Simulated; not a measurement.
**CH₇BFGeN: single points with varied inputs**

How do the results and run time of CH₇BFGeN respond when the settings are drawn wide?

Method: the settings change from run to run; program: unnamed code, Gaussian basis.

## (1) The relaxed structure

An earlier PBE0-D4 in a triple-zeta def2 set relaxation fixed the geometry.

SMILES `C[N]([GeH3])BF`, 12 atoms, charge 0, spin multiplicity 1.

Atoms are counted from 1 here; the program's logs count them from 0.

Bond lengths: C1–N2 1.452 Å, C1–H6 1.091 Å, C1–H7 1.095 Å, C1–H8 1.095 Å, N2–Ge3 1.862 Å, N2–B4 1.393 Å, Ge3–H9 1.527 Å, Ge3–H10 1.539 Å, Ge3–H11 1.539 Å, B4–F5 1.341 Å, B4–H12 1.199 Å. Angles: N2–C1–H6 110.0°, N2–C1–H7 111.5°, N2–C1–H8 111.5°, H6–C1–H7 108.0°, H6–C1–H8 108.0°, H7–C1–H8 107.8°, C1–N2–Ge3 115.4°, C1–N2–B4 120.9°, Ge3–N2–B4 123.7°, N2–Ge3–H9 109.5°, N2–Ge3–H10 107.2°, N2–Ge3–H11 107.2°, H9–Ge3–H10 111.8°, H9–Ge3–H11 111.8°, H10–Ge3–H11 109.1°, N2–B4–F5 120.3°, N2–B4–H12 121.7°, F5–B4–H12 118.1°.

## (2) PBE-QIDH/x2c-TZVPPall

in.yaml reads:

```yaml
crystal:
  periodic: [false, false, false]
  atoms:
    - {symbol: C, position_ang: [-1.010363, -0.267220, 1.005929]}
    - {symbol: N, position_ang: [-0.209691, 0.103873, -0.147635]}
    - {symbol: Ge, position_ang: [1.605113, -0.292987, -0.021299]}
    - {symbol: B, position_ang: [-0.793331, 0.713721, -1.256186]}
    - {symbol: F, position_ang: [-0.042818, 1.050794, -2.314956]}
    - {symbol: H, position_ang: [-2.054197, 0.004174, 0.838712]}
    - {symbol: H, position_ang: [-0.668862, 0.244213, 1.912259]}
    - {symbol: H, position_ang: [-0.967144, -1.345381, 1.193855]}
    - {symbol: H, position_ang: [2.315873, 0.154552, -1.296175]}
    - {symbol: H, position_ang: [1.725278, -1.811409, 0.196852]}
    - {symbol: H, position_ang: [2.144967, 0.437697, 1.220606]}
    - {symbol: H, position_ang: [-1.967725, 0.952771, -1.297964]}
basis:
  gaussian: {orbitals: x2c-TZVPPall}
hamiltonian: {xc: {name: PBE-QIDH}}
```

Launch:

```bash
> dft run in.yaml --threads 4 --pin off --events-out ev --progress --plain --max-ram 10444MiB
```

What it wrote:

```text
Functional definition: PBE-QIDH
  name "PBE-QIDH"
  cite "Brémond, Sancho-García, Pérez-Jiménez & Adamo, J. Chem. Phys. 141, 031101 (2014) doi:10.1063/1.4890314"
  cite "Perdew, Burke & Ernzerhof, Phys. Rev. Lett. 77, 3865 (1996) doi:10.1103/PhysRevLett.77.3865"
  parameter a = 3^(-1/3)
  parameter c = 1/3
  exchange = (1 - a)*pbe_x + a*exact_x
  correlation = (1 - c)*pbe_c + c*(mp2_os + mp2_ss)
1636 factors; integrals over basis functions are off by at most 1.1e-3 eV
mean field evaluation 1: about -63115.6275 eV, gradient 4.5e1 eV
mean field evaluation 2: about -63115.7355 eV, gradient 4.5e1 eV
mean field evaluation 4: about -63119.7529 eV, gradient 4.5e0 eV
mean field evaluation 8: about -63119.8020 eV, gradient 3.2e-1 eV
mean field evaluation 16: about -63119.8022 eV, gradient 1.6e-4 eV
mean field -63119.80220613 eV, -2319.6099469368 hartree, gradient 8.7e-6 eV, S^2 0.000000; 0 other end points of the search recorded, 0 dependent functions left out
13 core orbitals not correlated: weight in the atoms' cores, before any rotation towards them, 1.000 or more for the frozen orbitals, at most 0.000 for the correlated occupied ones
reference -63119.80222066 eV, -2319.6099474708 hartree; 20, 20 occupied and 237, 237 virtual orbitals, 1636 factors
second order -30.63496599 eV of doubles, -0.00000000 eV of singles
Total energy: -63130.01387599 eV, -2319.9852188825 hartree
Relativity: scalar
```

It took 7 s on 4 threads of Intel Xeon Platinum 8488C, shared host; peak memory 0.81 GiB.

## (3) RPA/6-31G

This run has charge -1, multiplicity 2, atoms shaken by 0.15 Å, a point charge of -1.00 e beside it, correlated electrons set to all.

in.yaml reads:

```yaml
crystal:
  periodic: [false, false, false]
  atoms:
    - {symbol: C, position_ang: [-1.078976, -0.370077, 0.656173]}
    - {symbol: N, position_ang: [-0.419466, 0.132729, -0.133499]}
    - {symbol: Ge, position_ang: [1.680469, -0.079569, 0.009873]}
    - {symbol: B, position_ang: [-0.763616, 0.953158, -1.113083]}
    - {symbol: F, position_ang: [-0.063699, 1.147108, -2.303941]}
    - {symbol: H, position_ang: [-2.168371, -0.306219, 1.046178]}
    - {symbol: H, position_ang: [-0.442037, 0.173746, 1.657362]}
    - {symbol: H, position_ang: [-0.754050, -1.205005, 0.983460]}
    - {symbol: H, position_ang: [2.537065, 0.109258, -1.213769]}
    - {symbol: H, position_ang: [1.618143, -2.060340, 0.257272]}
    - {symbol: H, position_ang: [2.324820, 0.491542, 1.133283]}
    - {symbol: H, position_ang: [-2.034143, 1.063154, -1.390600]}
basis:
  gaussian: {orbitals: 6-31G, point_charges: [{charge: -1.00, position_ang: [6.146, -0.889, 0.456]}]}
total_charge: -1
magnetization: {spin_polarized: true, initial_magnetization: 1}
hamiltonian: {xc: {name: HSE06}}
correlation: {method: rpa, electrons: all}
```

Same command.

What it wrote, cut to the lines that bear on the results:

```text
Functional definition: HSE06
  name "HSE06"
  cite "Heyd, Scuseria & Ernzerhof, J. Chem. Phys. 118, 8207 (2003) doi:10.1063/1.1564060"
  cite "Krukau, Vydrov, Izmaylov & Scuseria, J. Chem. Phys. 125, 224106 (2006) doi:10.1063/1.2404663"
  cite "Heyd & Scuseria, J. Chem. Phys. 120, 7274 (2004) doi:10.1063/1.1668634"
  cite "Ernzerhof & Perdew, J. Chem. Phys. 109, 3313 (1998) doi:10.1063/1.476928"
  cite "Perdew, Burke & Ernzerhof, Phys. Rev. Lett. 77, 3865 (1996) doi:10.1103/PhysRevLett.77.3865"
  parent pbe
[...]
  # The whole range is PBE's own exchange, as in plane waves. The composition of these papers is wPBEh.
[...]
935 factors; integrals over basis functions are off by at most 5.0e-4 eV
126 factors; integrals over basis functions are off by at most 4.2e-7 eV
[...]
mean field -62519.58763493 eV, -2297.5524682852 hartree, gradient 1.7e-6 eV, S^2 0.755265; 2 other end points of the search recorded, 0 dependent functions left out
reference -62452.65791991 eV, -2295.0928466249 hartree; 34, 33 occupied and 45, 46 virtual orbitals, 935 factors
Total energy: -62478.01029804 eV, -2296.0245293366 hartree
```

Wall time 4.8 s (4 threads of Intel Xeon Platinum 8488C, shared host); peak memory 0.32 GiB.

⟨S²⟩ 0.755.

## (4) PBE-QIDH/def2-mTZVP

in.yaml reads:

```yaml
crystal:
  periodic: [false, false, false]
  atoms:
    - {symbol: C, position_ang: [-1.010363, -0.267220, 1.005929]}
    - {symbol: N, position_ang: [-0.209691, 0.103873, -0.147635]}
    - {symbol: Ge, position_ang: [1.605113, -0.292987, -0.021299]}
    - {symbol: B, position_ang: [-0.793331, 0.713721, -1.256186]}
    - {symbol: F, position_ang: [-0.042818, 1.050794, -2.314956]}
    - {symbol: H, position_ang: [-2.054197, 0.004174, 0.838712]}
    - {symbol: H, position_ang: [-0.668862, 0.244213, 1.912259]}
    - {symbol: H, position_ang: [-0.967144, -1.345381, 1.193855]}
    - {symbol: H, position_ang: [2.315873, 0.154552, -1.296175]}
    - {symbol: H, position_ang: [1.725278, -1.811409, 0.196852]}
    - {symbol: H, position_ang: [2.144967, 0.437697, 1.220606]}
    - {symbol: H, position_ang: [-1.967725, 0.952771, -1.297964]}
basis:
  gaussian: {orbitals: def2-mTZVP}
hamiltonian: {xc: {name: PBE-QIDH}}
output: {forces: true}
```

Same command.

What it wrote, cut to the lines that bear on the results:

```text
Functional definition: PBE-QIDH
  name "PBE-QIDH"
  cite "Brémond, Sancho-García, Pérez-Jiménez & Adamo, J. Chem. Phys. 141, 031101 (2014) doi:10.1063/1.4890314"
  cite "Perdew, Burke & Ernzerhof, Phys. Rev. Lett. 77, 3865 (1996) doi:10.1103/PhysRevLett.77.3865"
[...]
1249 factors; integrals over basis functions are off by at most 1.1e-3 eV
[...]
mean field -62523.39914330 eV, -2297.6925386341 hartree, gradient 6.0e-6 eV, S^2 0.000000; 0 other end points of the search recorded, 0 dependent functions left out
13 core orbitals not correlated: weight in the atoms' cores, before any rotation towards them, 1.000 or more for the frozen orbitals, at most 0.000 for the correlated occupied ones
reference -62523.39915764 eV, -2297.6925391614 hartree; 20, 20 occupied and 100, 100 virtual orbitals, 1249 factors
second order -24.27619269 eV of doubles, -0.00000000 eV of singles
[...]
Atom 2 at     1.605113    -0.292987    -0.021299 Å, force    -0.052221     0.003150     0.014501 eV/Å
Atom 3 at    -0.793331     0.713721    -1.256186 Å, force    -0.188828     0.016205     0.041111 eV/Å
Atom 4 at    -0.042818     1.050794    -2.314956 Å, force    -0.039539    -0.014332     0.048815 eV/Å
Atom 5 at    -2.054197     0.004174     0.838712 Å, force     0.176803    -0.048182     0.033376 eV/Å
Atom 6 at    -0.668862     0.244213     1.912259 Å, force    -0.057508    -0.080106    -0.171092 eV/Å
Atom 7 at    -0.967144    -1.345381     1.193855 Å, force    -0.006445     0.191002    -0.048205 eV/Å
Atom 8 at     2.315873     0.154552    -1.296175 Å, force    -0.047562    -0.038703     0.104801 eV/Å
Atom 9 at     1.725278    -1.811409     0.196852 Å, force     0.000829     0.123064    -0.014982 eV/Å
Atom 10 at     2.144967     0.437697     1.220606 Å, force    -0.034088    -0.064402    -0.100676 eV/Å
Atom 11 at    -1.967725     0.952771    -1.297964 Å, force     0.209330    -0.033712    -0.011993 eV/Å
Dipole moment:     0.032500    -0.197449     0.424135 e Å
```

Wall time 4.8 s (4 threads of Intel Xeon Platinum 8488C, shared host); peak memory 0.51 GiB.

Largest force 0.217 eV/Å, dipole 2.25 D.

## (5) r2SCAN50/STO-3G

This run has atoms shaken by 0.03 Å, high accuracy.

in.yaml reads:

```yaml
crystal:
  periodic: [false, false, false]
  atoms:
    - {symbol: C, position_ang: [-1.040196, -0.228966, 1.020610]}
    - {symbol: N, position_ang: [-0.238405, 0.152259, -0.111350]}
    - {symbol: Ge, position_ang: [1.570694, -0.272905, -0.039721]}
    - {symbol: B, position_ang: [-0.820465, 0.751936, -1.286243]}
    - {symbol: F, position_ang: [-0.000330, 1.009550, -2.330527]}
    - {symbol: H, position_ang: [-2.075247, 0.042775, 0.769804]}
    - {symbol: H, position_ang: [-0.643101, 0.298157, 1.890520]}
    - {symbol: H, position_ang: [-0.898974, -1.337833, 1.177896]}
    - {symbol: H, position_ang: [2.315795, 0.161375, -1.307802]}
    - {symbol: H, position_ang: [1.740545, -1.744084, 0.217532]}
    - {symbol: H, position_ang: [2.154728, 0.421532, 1.192652]}
    - {symbol: H, position_ang: [-1.942150, 1.010423, -1.300452]}
basis:
  gaussian: {orbitals: STO-3G}
hamiltonian: {xc: {name: r2SCAN50}}
accuracy: high
```

Same command.

What it wrote, cut to the lines that bear on the results:

```text
Functional definition: r2SCAN50
  name "r2SCAN50"
  cite "Bursch, Neugebauer, Ehlert & Grimme, J. Chem. Phys. 156, 134105 (2022) doi:10.1063/5.0086040"
  cite "Furness, Kaplan, Ning, Perdew & Sun, J. Phys. Chem. Lett. 11, 8208 (2020) doi:10.1021/acs.jpclett.0c02405"
  cite "Furness, Kaplan, Ning, Perdew & Sun, J. Phys. Chem. Lett. 11, 9248 (2020) doi:10.1021/acs.jpclett.0c03077"
  parent r2scan
[...]
864 factors; integrals over basis functions are off by at most 5.6e-9 eV
[...]
mean field -61825.37523122 eV, -2272.0406330029 hartree, gradient 2.8e-8 eV, S^2 0.000000; 0 other end points of the search recorded, 0 dependent functions left out
reference -61825.37523153 eV, -2272.0406330143 hartree; 33, 33 occupied and 12, 12 virtual orbitals, 864 factors
Total energy: -61825.37523153 eV, -2272.0406330143 hartree
```

It took 1.9 s on 4 threads of Intel Xeon Platinum 8488C, shared host; peak memory 0.25 GiB.

## (6) revPBE0/def2-TZVPP

in.yaml reads:

```yaml
crystal:
  periodic: [false, false, false]
  atoms:
    - {symbol: C, position_ang: [-1.010363, -0.267220, 1.005929]}
    - {symbol: N, position_ang: [-0.209691, 0.103873, -0.147635]}
    - {symbol: Ge, position_ang: [1.605113, -0.292987, -0.021299]}
    - {symbol: B, position_ang: [-0.793331, 0.713721, -1.256186]}
    - {symbol: F, position_ang: [-0.042818, 1.050794, -2.314956]}
    - {symbol: H, position_ang: [-2.054197, 0.004174, 0.838712]}
    - {symbol: H, position_ang: [-0.668862, 0.244213, 1.912259]}
    - {symbol: H, position_ang: [-0.967144, -1.345381, 1.193855]}
    - {symbol: H, position_ang: [2.315873, 0.154552, -1.296175]}
    - {symbol: H, position_ang: [1.725278, -1.811409, 0.196852]}
    - {symbol: H, position_ang: [2.144967, 0.437697, 1.220606]}
    - {symbol: H, position_ang: [-1.967725, 0.952771, -1.297964]}
basis:
  gaussian: {orbitals: def2-TZVPP}
hamiltonian: {xc: {name: revPBE0}}
```

Same command.

What it wrote, cut to the lines that bear on the results:

```text
Functional definition: revPBE0
  name "revPBE0"
  cite "Zhang & Yang, Phys. Rev. Lett. 80, 890 (1998) doi:10.1103/PhysRevLett.80.890"
  cite "Adamo & Barone, J. Chem. Phys. 110, 6158 (1999) doi:10.1063/1.478522"
  cite "Perdew, Burke & Ernzerhof, Phys. Rev. Lett. 77, 3865 (1996) doi:10.1103/PhysRevLett.77.3865"
[...]
1474 factors; their error is unknown
[...]
mean field -62550.76866604 eV, -2298.6983500431 hartree, gradient 5.5e-5 eV, S^2 0.000000; 0 other end points of the search recorded, 0 dependent functions left out
reference -62550.76871095 eV, -2298.6983516935 hartree; 33, 33 occupied and 237, 237 virtual orbitals, 1474 factors
Total energy: -62550.76871095 eV, -2298.6983516935 hartree
```

Wall time 2.6 s (4 threads of Intel Xeon Platinum 8488C, shared host); peak memory 0.61 GiB.

[end of part 1 of 2]
